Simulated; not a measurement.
# FeNi: a first look

Aim: a quick single point of FeNi as listed.

Computed with an electronic-structure code (DFT PBEsol, scalar-relativistic, plane waves, PAW, unless a step's input says otherwise).

### 1 Starting point

It takes space group R-3m (No. 166, trigonal). The conventional cell has a = 2.516 Å, b = 2.516 Å, c = 12.395 Å, α = 90.00°, β = 90.00°, γ = 120.00°. Around Fe (site symmetry -3m) lie 6 Fe at 2.52 Å and 6 Ni at 2.53 Å. Ni (site symmetry -3m) has 6 Ni at 2.52 Å and 6 Fe at 2.53 Å as nearest neighbours.

Coordinates:

```
CELL_PARAMETERS angstrom
1.25793 0.72627 4.13165
-1.25793 0.72627 4.13165
0.00000 -1.45254 4.13165
ATOMIC_POSITIONS crystal
Fe 0.00000 0.00000 0.00000
Ni 0.50000 0.50000 0.50000
```

Source of the structure: the Materials Project (structure only).

### 2 Probe: one point at the start

File input.yaml:

```yaml
crystal:
  lattice:
    - [1.2579322376, 0.726267516, 4.1316480627]
    - [-1.2579322376, 0.726267516, 4.1316480627]
    - [0.0, -1.452535032, 4.1316480627]
  atoms:
    - { symbol: Fe, position: [0.0, 0.0, 0.0], spin: 4.0 }
    - { symbol: Ni, position: [0.5, 0.5, 0.5], spin: 2.0 }
basis:
  ecutwfc: 420
kpoints:
  mp_grid: { grid: [9, 9, 9] }
hamiltonian:
  xc: pbesol
scf:
  occupations: { method: gaussian, width: 0.1 }
  lower_state_search: "off"
output:
  forces: true
  stress: true
  eigenvalues: true
  populations: true
magnetization:
  spin_polarized: true
```

Standard output, cut to the lines that bear on the results:

```text
[...]
SCF converged after 15 iterations
Magnetization: 3.1229 μB (18.5615 up, 15.4385 down)
Absolute magnetization: 3.3521 μB (∫|ρ↑−ρ↓|, with the PAW one-centre terms)
Spin contamination: 0.0590 ħ² per cell (⟨S²⟩ above its minimum at these occupations)
Per-site moments (μB) at R_I (Å): [(2.4789669301936907, 1.0377940960195224), (0.7150587090963448, 1.0377940960195224)]
Free energy (F): -10253.772727 eV
[...]
E sigma→0 (E₀):  -10253.769592 eV
Entropy (-TS):   -0.006269 eV (-3.135 meV/atom)
Fermi energy:    17.938372 eV
[...]
--- Forces (eV/Å), atoms counted from 1 ---
  atom   1  Fe    -0.00000000     0.00000000     0.00000000
  atom   2  Ni     0.00000000     0.00000000    -0.00000000
[...]
--- Stress (GPa, compression-positive) ---
      -10.695260       0.000000      -0.000000
        0.000000     -10.695260       0.000000
        0.000000       0.000000      -9.361897
  P = ⅓ Tr σ = -10.2508 GPa (-102.508 kbar)
--- Band table (eV; the first three rows and the last of 170) ---
  k-point 0 ↑: bands = ["-85.5193", "-70.0892", "-46.0476", "-45.9578", "-45.9578", "-36.3633", "-36.0252", "-36.0252", "8.9968", "12.8860", "15.3576", "15.3748", "15.3748", "15.4578", "15.4578", "16.5182", "16.5182", "17.3242", "17.3242", "17.4527", "23.6691", "38.8347", "40.2434", "41.9020"]
[...]
--- Löwdin populations: 2 sites ---
  site symbol       q [e]    m [muB]
     0     Fe     15.7917     2.5304
     1     Ni     17.7577     0.6927
  spilling = 0.013253 (of n_electrons = 34.000000)
```

It took 8.5 s on 1 thread of an x86-64 CPU, shared host; peak memory 0.41 GiB.

By site:

```csv
atom,moment in the atom's sphere (μB),Löwdin electrons
Fe1,2.48,15.79
Ni2,0.72,17.76
```

The Löwdin counts miss 0.45 of the 34 electrons, which the atomic orbitals do not span, so they are no charges.

### 3 A reference point on a finer mesh

File input.yaml:

```yaml
crystal:
  lattice:
    - [1.2579322376, 0.726267516, 4.1316480627]
    - [-1.2579322376, 0.726267516, 4.1316480627]
    - [0.0, -1.452535032, 4.1316480627]
  atoms:
    - { symbol: Fe, position: [0.0, 0.0, 0.0], spin: 2.73 }
    - { symbol: Ni, position: [0.5, 0.5, 0.5], spin: 0.79 }
basis:
  ecutwfc: 420
kpoints:
  mp_grid: { grid: [21, 21, 21] }
hamiltonian:
  xc: pbesol
scf:
  occupations: { method: gaussian, width: 0.15 }
output:
  forces: true
  stress: true
  eigenvalues: true
  populations: true
magnetization:
  spin_polarized: true
```

Standard output:

```text
Warning: RAYON_NUM_THREADS=1 ignored (pool sized by the plan → 1); use --threads N
basis.fft_grid_basis auto: the FFT boxes are laid along the combinations [[1, 0, -1], [0, 1, -1], [0, 0, 1]] of the cell's own vectors, 2.516, 2.516 and 4.380 Å long. The dense box has 18×18×30 points. Along the cell's own vectors, as sized, it would have 30×30×30, 2.78 times as many. Of the 12 symmetry operations that the crystal satisfies within crystal.symmetry.tolerance (time reversal apart; of a slab, those that keep its plane) the dense box along the cell's own vectors carries 12, and the one as laid loses 8 of those. basis.fft_grid_basis: typed keeps the cell's own vectors: state it where this run's energies or levels are differenced outside the engine with another run's, or held beside a run that keeps those vectors.
Engine: dft, x86_64-unknown-linux-gnu
Pseudopotentials: kind: paw
Pseudopotential: Fe, paw, valence charge 16, recommended cutoff 420 eV (normal), Fe.paw
Pseudopotential: Ni, paw, valence charge 18, recommended cutoff 420 eV (normal), Ni.paw
Functional definition: PBEsol
  exchange = pbesol_x
  correlation = pbesol_c
Crystal: 2 atoms, lattice volume = 22.648 Å³
Basis set: ecut = 420 eV, 457 PW (Γ), FFT grids on a1−a3, a2−a3, a3, exchange–correlation on 36×36×60 points (8 copies of the dense FFT grid, shifted against one another)
Bands: 23, of which v1, the nominal top of the filled ones, is band 17 counted from 1 (16 counted from 0)
Symmetry: 12 space group operations
Space group: R-3m (ITA 166), of the structure as read, at distance tolerance 2.8e-5 Å
Magnetic group: BNS 166.97 (UNI 1327), of the structure as read, at distance tolerance 2.8e-5 Å
k-points: 891 of 9261
Non-local potential: Fe, projectors of the file, l = 0: 3, l = 1: 2, l = 2: 3, l = 3: 1
Non-local potential: Ni, projectors of the file, l = 0: 3, l = 1: 2, l = 2: 3, l = 3: 1
PAW form: soft (Blöchl's): semilocal exchange-correlation on the pseudo side does not see the compensation charge
PAW frozen core: Fe, regenerated for the run's functional, and the local potential with it (the file was generated under x = pbe(κ = 0.804, μ = 0.2195149727645171), c = pbe(β = 0.06672455060314922))
PAW frozen core: Ni, regenerated for the run's functional, and the local potential with it (the file was generated under x = pbe(κ = 0.804, μ = 0.2195149727645171), c = pbe(β = 0.06672455060314922))
PAW one-centre angular grid: Fe, 590 points (default); XC on 64 Gauss nodes
PAW one-centre angular grid: Ni, 590 points (default); XC on 64 Gauss nodes
Initial density: superposition of atomic densities (chi_scale 0.1, normalization cell)
Starting moments: Σ|m| = 3.52 μB on 2 of 2 sites
Initial wavefunctions: pseudopotential atomic-orbital guess
Functional: x = pbesol(κ = 0.804, μ = 0.12345679012345678), c = pbesol(β = 0.046)
SCF iter   1: F=—  HF=-10253.379335 eV  |F-HF|=—  |Δ(HF+E_count)|=         —  Δρ=8.52e-2 (↑7.23e-2 ↓8.52e-2)  dr2=2.42e0  dr2_m=4.25e-1  M=3.073 μB ∫|m|=3.173 μB  β_m=0.30  ethr=3.10e-3  ⟨swp⟩=4.6  Hψ=148000  notcnv=0
Mixer restart at iter 1: flushing history
preconditioner: auto → none  [metal: Δε(μ)=0.003 eV  Ē_g=8.887 eV  σ=0.150 eV  W_gap=0.01  n_scr=2 (ndim 8)  ℏωp=33.1 eV  f_vac=0.000  D(μ)=2.09/eV (n_scr^D=28)  sad-step TF]
SCF iter   2: F=—  HF=-10252.492259 eV  |F-HF|=—  |Δ(HF+E_count)|=   8.87e-1  Δρ=3.21e-2 (↑2.24e-2 ↓3.21e-2)  dr2=1.96e-1  dr2_m=8.92e-2  M=3.259 μB ∫|m|=3.387 μB  β_m=0.32  ethr=3.10e-3  ⟨swp⟩=2.6  Hψ=76011  notcnv=0  defer=1917
SCF iter   3: F=—  HF=-10252.944780 eV  |F-HF|=—  |Δ(HF+E_count)|=   4.53e-1  Δρ=2.83e-2 (↑2.83e-2 ↓1.68e-2)  dr2=7.81e-2  dr2_m=9.15e-2  M=3.325 μB ∫|m|=3.479 μB  β_m=0.40  ethr=5.77e-4  ⟨swp⟩=2.2  Hψ=68957  notcnv=0  defer=1917
SCF iter   4: F=—  HF=-10253.325131 eV  |F-HF|=—  |Δ(HF+E_count)|=   3.80e-1  Δρ=3.92e-2 (↑1.89e-2 ↓3.92e-2)  dr2=5.32e-1  dr2_m=4.58e-2  M=3.229 μB ∫|m|=3.395 μB  β_m=0.22  ethr=2.30e-4  ⟨swp⟩=2.1  Hψ=82181  notcnv=0  defer=1983  recentre
SCF iter   5: F=—  HF=-10253.392566 eV  |F-HF|=—  |Δ(HF+E_count)|=   6.74e-2  Δρ=1.29e-2 (↑1.29e-2 ↓1.11e-2)  dr2=1.75e-2  dr2_m=2.25e-2  M=3.262 μB ∫|m|=3.434 μB  β_m=0.54  ethr=2.30e-4  ⟨swp⟩=2.0  Hψ=69446  notcnv=0  defer=2012
SCF iter   6: F=—  HF=-10253.745665 eV  |F-HF|=—  |Δ(HF+E_count)|=   3.53e-1  Δρ=2.37e-3 (↑2.37e-3 ↓2.34e-3)  dr2=1.89e-3  dr2_m=8.08e-4  M=3.218 μB ∫|m|=3.421 μB  β_m=0.59  ethr=5.14e-5  ⟨swp⟩=2.0  Hψ=88096  notcnv=0  defer=2025
SCF iter   7: F=—  HF=-10253.770895 eV  |F-HF|=—  |Δ(HF+E_count)|=   2.52e-2  Δρ=1.63e-3 (↑1.46e-3 ↓1.63e-3)  dr2=5.79e-4  dr2_m=3.29e-4  M=3.202 μB ∫|m|=3.414 μB  β_m=0.79  ethr=5.55e-6  ⟨swp⟩=2.0  Hψ=72076  notcnv=0  defer=2009
Error: SIGTERM received: cancelled by the caller after 7 completed SCF iterations
```

It took 45 s on 1 thread of an x86-64 CPU, shared host.

The run hit its time limit, so its numbers aren't used.

### 4 A reference point on a finer mesh

Changes to input.yaml since step 3:

```diff
@@ -11,3 +11,3 @@
 kpoints:
-  mp_grid: { grid: [21, 21, 21] }
+  mp_grid: { grid: [24, 24, 24] }
 hamiltonian:
```

Standard output:

```text
Warning: RAYON_NUM_THREADS=1 ignored (pool sized by the plan → 1); use --threads N
basis.fft_grid_basis auto: the FFT boxes are laid along the combinations [[1, 0, -1], [0, 1, -1], [0, 0, 1]] of the cell's own vectors, 2.516, 2.516 and 4.380 Å long. The dense box has 18×18×30 points. Along the cell's own vectors, as sized, it would have 30×30×30, 2.78 times as many. Of the 12 symmetry operations that the crystal satisfies within crystal.symmetry.tolerance (time reversal apart; of a slab, those that keep its plane) the dense box along the cell's own vectors carries 12, and the one as laid loses 8 of those. basis.fft_grid_basis: typed keeps the cell's own vectors: state it where this run's energies or levels are differenced outside the engine with another run's, or held beside a run that keeps those vectors.
Engine: dft, x86_64-unknown-linux-gnu
Pseudopotentials: kind: paw
Pseudopotential: Fe, paw, valence charge 16, recommended cutoff 420 eV (normal), Fe.paw
Pseudopotential: Ni, paw, valence charge 18, recommended cutoff 420 eV (normal), Ni.paw
Functional definition: PBEsol
  exchange = pbesol_x
  correlation = pbesol_c
Crystal: 2 atoms, lattice volume = 22.648 Å³
Basis set: ecut = 420 eV, 457 PW (Γ), FFT grids on a1−a3, a2−a3, a3, exchange–correlation on 36×36×60 points (8 copies of the dense FFT grid, shifted against one another)
Bands: 23, of which v1, the nominal top of the filled ones, is band 17 counted from 1 (16 counted from 0)
Symmetry: 12 space group operations
Space group: R-3m (ITA 166), of the structure as read, at distance tolerance 2.8e-5 Å
Magnetic group: BNS 166.97 (UNI 1327), of the structure as read, at distance tolerance 2.8e-5 Å
k-points: 1313 of 13824
Non-local potential: Fe, projectors of the file, l = 0: 3, l = 1: 2, l = 2: 3, l = 3: 1
Non-local potential: Ni, projectors of the file, l = 0: 3, l = 1: 2, l = 2: 3, l = 3: 1
PAW form: soft (Blöchl's): semilocal exchange-correlation on the pseudo side does not see the compensation charge
PAW frozen core: Fe, regenerated for the run's functional, and the local potential with it (the file was generated under x = pbe(κ = 0.804, μ = 0.2195149727645171), c = pbe(β = 0.06672455060314922))
PAW frozen core: Ni, regenerated for the run's functional, and the local potential with it (the file was generated under x = pbe(κ = 0.804, μ = 0.2195149727645171), c = pbe(β = 0.06672455060314922))
PAW one-centre angular grid: Fe, 590 points (default); XC on 64 Gauss nodes
PAW one-centre angular grid: Ni, 590 points (default); XC on 64 Gauss nodes
Initial density: superposition of atomic densities (chi_scale 0.1, normalization cell)
Starting moments: Σ|m| = 3.52 μB on 2 of 2 sites
Initial wavefunctions: pseudopotential atomic-orbital guess
Functional: x = pbesol(κ = 0.804, μ = 0.12345679012345678), c = pbesol(β = 0.046)
SCF iter   1: F=—  HF=-10253.380301 eV  |F-HF|=—  |Δ(HF+E_count)|=         —  Δρ=8.51e-2 (↑7.26e-2 ↓8.51e-2)  dr2=2.42e0  dr2_m=4.28e-1  M=3.071 μB ∫|m|=3.170 μB  β_m=0.30  ethr=3.10e-3  ⟨swp⟩=4.6  Hψ=217955  notcnv=0
Mixer restart at iter 1: flushing history
preconditioner: auto → none  [metal: Δε(μ)=0.000 eV  Ē_g=8.882 eV  σ=0.150 eV  W_gap=0.00  n_scr=2 (ndim 8)  ℏωp=33.1 eV  f_vac=0.000  D(μ)=2.12/eV (n_scr^D=28)  sad-step TF]
SCF iter   2: F=—  HF=-10252.492915 eV  |F-HF|=—  |Δ(HF+E_count)|=   8.87e-1  Δρ=3.26e-2 (↑2.24e-2 ↓3.26e-2)  dr2=1.95e-1  dr2_m=9.38e-2  M=3.269 μB ∫|m|=3.397 μB  β_m=0.32  ethr=3.10e-3  ⟨swp⟩=2.6  Hψ=112018  notcnv=0  defer=2845
SCF iter   3: F=—  HF=-10252.936687 eV  |F-HF|=—  |Δ(HF+E_count)|=   4.44e-1  Δρ=2.93e-2 (↑2.93e-2 ↓1.71e-2)  dr2=7.37e-2  dr2_m=9.87e-2  M=3.340 μB ∫|m|=3.493 μB  β_m=0.40  ethr=5.72e-4  ⟨swp⟩=2.3  Hψ=102283  notcnv=0  defer=2845
Error: SIGTERM received: cancelled by the caller after 3 completed SCF iterations
```

Run time: 37 s. Hardware: 1 thread of an x86-64 CPU, shared host.

Time ran out before the run ended; nothing from it is used below.

### 5 Results

| quantity | value |
| --- | --- |
| probe | converged |
| ref-p | timeout |
| ref-b | timeout |
| probe: pressure, largest force, gap | -10.3 GPa, 0.00 eV/Å, none (metal) |

In words: Only the probe's values stand, at the starting geometry and on a coarse mesh.
